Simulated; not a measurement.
# AsH2+ (triplet): one geometry, many settings at distance As1–H2 = 5.104 Å, part 2 of 2

Gaussian basis; the settings change from run to run.

## Step 7: CASSCF(6,7)/6-31G

in.yaml reads:

```yaml
crystal:
  periodic: [false, false, false]
  atoms:
    - {symbol: As, position_ang: [0.000000, -0.041797, 0.041231]}
    - {symbol: H, position_ang: [0.000000, 2.419703, -4.429992]}
    - {symbol: H, position_ang: [0.000000, 0.687098, 1.365242]}
basis:
  gaussian: {orbitals: 6-31G}
total_charge: 1
magnetization: {spin_polarized: false, initial_magnetization: 2}
correlation: {active_space: {window: {electrons: 6, orbitals: 7}, states: [{multiplicity: 3, weights: [1, 1, 1, 1]}]}}
```

Launch:

```sh
$ dft run in.yaml --threads 1 --pin off --events-out ev --progress --plain --max-ram 2393MiB
```

Standard output (excerpt; [...] marks lines left out):

```text
Functional definition: HF
  name "HF"
  cite "Fock, Z. Phys. 61, 126 (1930) doi:10.1007/BF01340294"
  parent pbe
[...]
497 factors; integrals over basis functions are off by at most 5.6e-8 eV
[...]
mean field -60805.72610530 eV, -2234.5692187682 hartree, gradient 8.4e-6 eV, S^2 2.000000; 7 other end points of the search recorded, 0 dependent functions left out
reference -60805.72610530 eV, -2234.5692187682 hartree; 18, 16 occupied and 15, 17 virtual orbitals, 497 factors
state -60806.65356597 eV, -2234.6033023192 hartree
state -60806.65318119 eV, -2234.6032881790 hartree
state -60805.25090285 eV, -2234.5517554005 hartree
state -60803.32708322 eV, -2234.4810563329 hartree
Total energy: -60805.47118331 eV, -2234.5598505579 hartree
```

It took 16 s on 1 thread of Intel Xeon at 2.50GHz, shared host.

From the report: 1,225 determinants; active occupations (of the averaged states) 1.96, 1.48, 1.00, 0.76, 0.76, 0.04, 0.00.

## Step 8: CCSD(T) on UHF/cc-pVDZ

in.yaml reads:

```yaml
crystal:
  periodic: [false, false, false]
  atoms:
    - {symbol: As, position_ang: [0.000000, -0.041797, 0.041231]}
    - {symbol: H, position_ang: [0.000000, 2.419703, -4.429992]}
    - {symbol: H, position_ang: [0.000000, 0.687098, 1.365242]}
basis:
  gaussian: {orbitals: cc-pVDZ}
total_charge: 1
magnetization: {spin_polarized: true, initial_magnetization: 2}
correlation: {method: ccsd_t, electrons: outside_noble_gas}
scf: {lower_state_search: light}
output: {forces: true}
```

The command is unchanged.

Standard output (excerpt; [...] marks lines left out):

```text
Functional definition: HF
  name "HF"
  cite "Fock, Z. Phys. 61, 126 (1930) doi:10.1007/BF01340294"
  parent pbe
[...]
415 factors; integrals over basis functions are off by at most 1.1e-3 eV
[...]
mean field -60814.57327061 eV, -2234.8943460968 hartree, gradient 8.1e-11 eV, S^2 2.010058; 14 other end points of the search recorded, 0 dependent functions left out
determinant -60814.57327061 eV, -2234.8943460968 hartree, with singles and doubles -60816.92328804 eV, -2234.9807076441 hartree
determinant -60814.57278607 eV, -2234.8943282902 hartree, with singles and doubles -60816.92281605 eV, -2234.9806902989 hartree
determinant -60813.35658156 eV, -2234.8496335988 hartree, with singles and doubles -60815.23482239 eV, -2234.9186576760 hartree
determinant -60812.33255049 eV, -2234.8120011509 hartree, with singles and doubles -60814.36784751 eV, -2234.8867969370 hartree
[...]
14 core orbitals not correlated: weight in the atoms' cores, before any rotation towards them, 1.000 or more for the frozen orbitals, at most 0.000 for the correlated occupied ones
reference -60814.57327061 eV, -2234.8943460968 hartree; 4, 2 occupied and 19, 21 virtual orbitals, 415 factors
second order -1.74233689 eV of doubles, -0.00000000 eV of singles
cycle   1  -2.34999289 eV  change   -6.8e-7 eV  update   1.6e-6
[...]
cycle   6  -2.34999236 eV  change  -1.8e-10 eV  update  4.9e-10
perturbative correction -0.03781127 eV, -0.0013895384 hartree
[...]
Total energy: -60816.96107424 eV, -2234.9820962615 hartree
Atom 0 at     0.000000    -0.041797     0.041231 Å, force     0.000000    -0.244592    -0.447322 eV/Å
Atom 1 at     0.000000     2.419703    -4.429992 Å, force    -0.000000    -0.000955     0.001920 eV/Å
Atom 2 at     0.000000     0.687098     1.365242 Å, force    -0.000000     0.245547     0.445403 eV/Å
Dipole moment:    -0.000000     0.004237     0.255849 e Å
```

It took 14 s on 1 thread of Intel Xeon at 2.50GHz, shared host.

From the report: ⟨S²⟩ of the determinant 2.010 (pure triplet: 2.00); correlation -2.3878 eV; T1 0.011; largest double amplitude 0.08.

## Step 9: BCCD on UHF/cc-pVDZ

Changes to in.yaml since step 8:

```diff
@@ -10,4 +10,3 @@
 magnetization: {spin_polarized: true, initial_magnetization: 2}
-correlation: {method: ccsd_t, electrons: outside_noble_gas}
-scf: {lower_state_search: light}
+correlation: {method: bccd, electrons: outside_noble_gas}
 output: {forces: true}
```

Same command.

Standard output (excerpt; [...] marks lines left out):

```text
Functional definition: HF
  name "HF"
  cite "Fock, Z. Phys. 61, 126 (1930) doi:10.1007/BF01340294"
  parent pbe
[...]
415 factors; integrals over basis functions are off by at most 1.1e-3 eV
[...]
mean field -60814.57327061 eV, -2234.8943460968 hartree, gradient 8.1e-11 eV, S^2 2.010058; 14 other end points of the search recorded, 0 dependent functions left out
determinant -60814.57327061 eV, -2234.8943460968 hartree, with singles and doubles -60816.92328804 eV, -2234.9807076441 hartree
determinant -60814.57278607 eV, -2234.8943282902 hartree, with singles and doubles -60816.92281605 eV, -2234.9806902989 hartree
determinant -60813.35658156 eV, -2234.8496335988 hartree, with singles and doubles -60815.23482239 eV, -2234.9186576760 hartree
determinant -60812.33255049 eV, -2234.8120011509 hartree, with singles and doubles -60814.36784751 eV, -2234.8867969370 hartree
[...]
determinant -60814.57278607 eV, -2234.8943282902 hartree, with singles and doubles -60816.92279108 eV, -2234.9806893812 hartree
14 core orbitals not correlated: weight in the atoms' cores, before any rotation towards them, 1.000 or more for the frozen orbitals, at most 0.000 for the correlated occupied ones
reference -60814.57327061 eV, -2234.8943460968 hartree; 4, 2 occupied and 19, 21 virtual orbitals, 415 factors
second order -1.74233689 eV of doubles, -0.00000000 eV of singles
cycle   1  -2.34894434 eV  change    1.0e-3 eV  update   1.4e-3
[...]
cycle   7  -2.34826980 eV  change  -2.9e-10 eV  update  6.6e-10
[...]
Total energy: -60816.92154041 eV, -2234.9806434201 hartree
Atom 0 at     0.000000    -0.041797     0.041231 Å, force     0.000000    -0.231655    -0.423792 eV/Å
Atom 1 at     0.000000     2.419703    -4.429992 Å, force    -0.000000    -0.000947     0.001905 eV/Å
Atom 2 at     0.000000     0.687098     1.365242 Å, force    -0.000000     0.232602     0.421887 eV/Å
Dipole moment:    -0.000000     0.004626     0.256567 e Å
```

Run time: 14 s. Hardware: 1 thread of Intel Xeon at 2.50GHz, shared host.

From the report: ⟨S²⟩ of the determinant 2.010 (pure triplet: 2.00); correlation -2.3483 eV; largest double amplitude 0.08.

## Step 10: CCSDT(Q) on ROHF/cc-pVDZ

Changes to in.yaml since step 9:

```diff
@@ -9,4 +9,4 @@
 total_charge: 1
-magnetization: {spin_polarized: true, initial_magnetization: 2}
-correlation: {method: bccd, electrons: outside_noble_gas}
+magnetization: {spin_polarized: false, initial_magnetization: 2}
+correlation: {method: ccsdt_q, electrons: outside_noble_gas, diis_vectors: 1}
 output: {forces: true}
```

Launched as before.

Standard output (excerpt; [...] marks lines left out):

```text
Functional definition: HF
  name "HF"
  cite "Fock, Z. Phys. 61, 126 (1930) doi:10.1007/BF01340294"
  parent pbe
[...]
651 factors; integrals over basis functions are off by at most 1.2e-7 eV
[...]
mean field -60814.46484105 eV, -2234.8903613839 hartree, gradient 7.5e-11 eV, S^2 2.000000; 7 other end points of the search recorded, 0 dependent functions left out
[...]
determinant -60814.46484105 eV, -2234.8903613839 hartree, with singles and doubles -60816.91771098 eV, -2234.9805026911 hartree
determinant -60814.46435857 eV, -2234.8903436528 hartree, with singles and doubles -60816.91724647 eV, -2234.9804856208 hartree
determinant -60814.46484105 eV, -2234.8903613839 hartree, with singles and doubles -60816.91771502 eV, -2234.9805028397 hartree
determinant -60814.46435857 eV, -2234.8903436528 hartree, with singles and doubles -60816.91725057 eV, -2234.9804857712 hartree
14 core orbitals not correlated: weight in the atoms' cores, before any rotation towards them, 1.000 or more for the frozen orbitals, at most 0.000 for the correlated occupied ones
reference -60814.46484105 eV, -2234.8903613839 hartree; 4, 2 occupied and 19, 21 virtual orbitals, 651 factors
second order -1.78628391 eV of doubles, -0.06560429 eV of singles
cycle   1  -2.26794522 eV  change   -4.1e-1 eV  update   5.5e-2
[...]
cycle  18  -2.50387061 eV  change   1.7e-11 eV  update  7.0e-10
perturbative correction -0.00111139 eV, -0.0000408429 hartree
[...]
Total energy: -60816.96982305 eV, -2234.9824177745 hartree
Atom 0 at     0.000000    -0.041797     0.041231 Å, force    -0.000000    -0.249333    -0.455960 eV/Å
Atom 1 at     0.000000     2.419703    -4.429992 Å, force    -0.000000    -0.000961     0.001929 eV/Å
Atom 2 at     0.000000     0.687098     1.365242 Å, force     0.000000     0.250294     0.454031 eV/Å
Dipole moment:     0.000000     0.004136     0.255666 e Å
```

It took 67 s on 1 thread of Intel Xeon at 2.50GHz, shared host.

From the report: correlation -2.5050 eV; T1 0.017; largest double amplitude 0.08.

## Step 11: The runs in one table

Where basis and cores are those of an earlier FCI/cc-pVDZ run (-60816.9698 eV), and the state is the same kind, the miss against it is given. † marks a result that the program doubts.

```
                                               level         correlated  functions  energy (eV)  from FCI (meV)   time
                                          HF/cc-pVDZ                            37  -60814.4648          2505.0  3.6 s
    NEVPT2(4,8)/6-31G (excited root 1 of an average)  outside noble gas         33  -60806.8132                  6.5 s
NEVPT2(8,5)/cc-pVDZ (excited root 2 of an average) †                all         37  -60813.8211                   14 s
                                CCSD on ROHF/cc-pVDZ  outside noble gas         37  -60816.9177            52.1   14 s
                  CCSD/def2-SVP (on PBE0 orbitals) †  outside noble gas         42  -60810.0488                   29 s
          CASSCF(6,7)/6-31G (mean of several states)                            33  -60805.4712                   16 s
                              CCSD(T) on UHF/cc-pVDZ  outside noble gas         37  -60816.9611             8.7   14 s
                                 BCCD on UHF/cc-pVDZ  outside noble gas         37  -60816.9215            48.3   14 s
                            CCSDT(Q) on ROHF/cc-pVDZ  outside noble gas         37  -60816.9698             0.0   67 s
```

## Step 12: Outcome

What follows sums up all 2 parts.

| quantity | value |
| --- | --- |
| runs | 9 |
| quickest | HF/cc-pVDZ, 3.6 s |
| slowest | CCSDT(Q) on ROHF/cc-pVDZ, 67 s |

In words: Total energies in different bases, with other cores or another treatment of relativity can't be set against each other. CCSDT(Q) on ROHF/cc-pVDZ took 18 times as long as HF/cc-pVDZ; the jobs differ in more than the method. Among the correlated runs with a miss given, it spans -0 to +52 meV. Hartree-Fock, CASSCF and CASCI lack dynamic correlation by design.
